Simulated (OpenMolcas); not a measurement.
# BrCl (bromine chloride): HF/3-21G

Aim: the vertical singlet–triplet gap of BrCl (bromine chloride) at HF/3-21G, from 2 runs. 

The calculation is run with OpenMolcas 26.06.

8 further runs of the same task are left out: 8 set aside as unsound or not needed.

**Measured values to compare with.**

NIST CCCBDB quotes, for the gas: dipole moment 0.52 D.

The runs below are set against these values where they give the same quantity.

## Step 1: The structure to begin with

The species is BrCl (2 atoms), meant as a singlet with charge 0. As SMILES, `ClBr`. The bond length is the measured one.

Bond lengths: Cl1–Br2 2.136 Å.

## Step 2: The energy at HF/3-21G

job.inp

```
* BrCl Hartree-Fock

&GATEWAY
  BasLib=$CurrDir
  Coord
  2
  angstrom
  Cl       0.000000       0.000000       0.000000
  Br       0.000000       0.000000       2.136065
  Basis=3-21G
  Group=NoSym

&SEWARD

&SCF
  Thresholds=1e-06 0.001 0.001 0.01
  PrOrbitals=1 1
```

The basis set 3-21G is read from a file made from the Basis Set Exchange's data (not shown).

Started as:

```console
$ export MOLCAS_MEM=1860
$ pymolcas job.inp > job.log
```

Log, shortened:

```text
--- Start Module: gateway ---
[...]
--- Stop Module: gateway /rc=_RC_ALL_IS_WELL_ ---
--- Start Module: seward ---
[...]
      Basis functions           35
--- Stop Module: seward /rc=_RC_ALL_IS_WELL_ ---
--- Start Module: scf ---
[...]
       Convergence after   5 Iterations
[...]
::    Total SCF energy                              -3017.3023104936
[...]
      Total spin, S                                     0.0000000000
[...]
      Total electronic charge=   52.000000
      Total            charge=   -0.000000
[...]
      Dipole Moment (debye):
      Origin of the operator (angstrom)=    0.0000    0.0000    1.4802
                   X= -2.5729E-15               Y= -3.6745E-16               Z=  1.1406E+00           Total=  1.1406E+00
      Quadrupole Moment (debye*angstrom):
[...]
--- Stop Module: scf /rc=_RC_ALL_IS_WELL_ ---
[...]
```

It took 1.3 s on 1 thread of Arm Neoverse V2, shared host; peak memory 0.37 GiB.

## Step 3: The triplet

job.inp

```
&GATEWAY
BasLib
$CurrDir
Coord
2
angstrom
Cl       0.000000       0.000000       0.000000
Br       0.000000       0.000000       2.136065
Basis
3-21G
Group
NoSym
&SEWARD
&SCF
UHF
Spin
3
Thresholds
1e-06 0.001 0.001 0.01
PrOrbitals
1 1
```

The basis set 3-21G is read from a file made from the Basis Set Exchange's data (not shown).

Started as:

```console
$ export MOLCAS_MEM=1860
$ pymolcas job.inp > job.log
```

Log, shortened:

```text
--- Start Module: gateway ---
[...]
--- Stop Module: gateway /rc=_RC_ALL_IS_WELL_ ---
--- Start Module: seward ---
[...]
      Basis functions           35
--- Stop Module: seward /rc=_RC_ALL_IS_WELL_ ---
--- Start Module: scf ---
[...]
       Convergence after  21 Iterations
[...]
::    Total SCF energy                              -3017.2110944094
[...]
      Total spin, S                                     1.0023739697
[...]
      Total electronic charge=   52.000000
      Total            charge=   -0.000000
[...]
      Dipole Moment (debye):
      Origin of the operator (angstrom)=    0.0000    0.0000    1.4802
                   X= -5.9320E-17               Y=  8.7189E-16               Z=  2.3605E+00           Total=  2.3605E+00
      Quadrupole Moment (debye*angstrom):
[...]
--- Stop Module: scf /rc=_RC_ALL_IS_WELL_ ---
[...]
```

Run time: 1.7 s. Hardware: 1 thread of Arm Neoverse V2, shared host; peak memory 0.37 GiB.

## Step 4: What came out

Level: HF/3-21G.

| quantity | value |
| --- | --- |
| singlet: total energy | -3017.30231 Eh |
| singlet: dipole moment | 1.14 D |
| singlet: HOMO energy | -11.58 eV |
| singlet: LUMO energy | 0.29 eV |
| singlet: HOMO–LUMO gap | 11.87 eV |
| triplet: total energy | -3017.21109 Eh |
| triplet: dipole moment | 2.36 D |
| triplet: HOMO energy (highest over α and β) | -9.08 eV |
| triplet: LUMO energy (lowest over α and β) | -2.16 eV |
| triplet: ⟨S²⟩ | 2.007 |
| vertical energy of the triplet above the singlet | 2.482 eV |

**Reading.** At this shape the triplet lies 2.48 eV (239 kJ/mol) above the singlet. At HF/3-21G: The measured dipole moment is 0.52 D (NIST CCCBDB); the computed value is 0.62 D (119 %) too high.
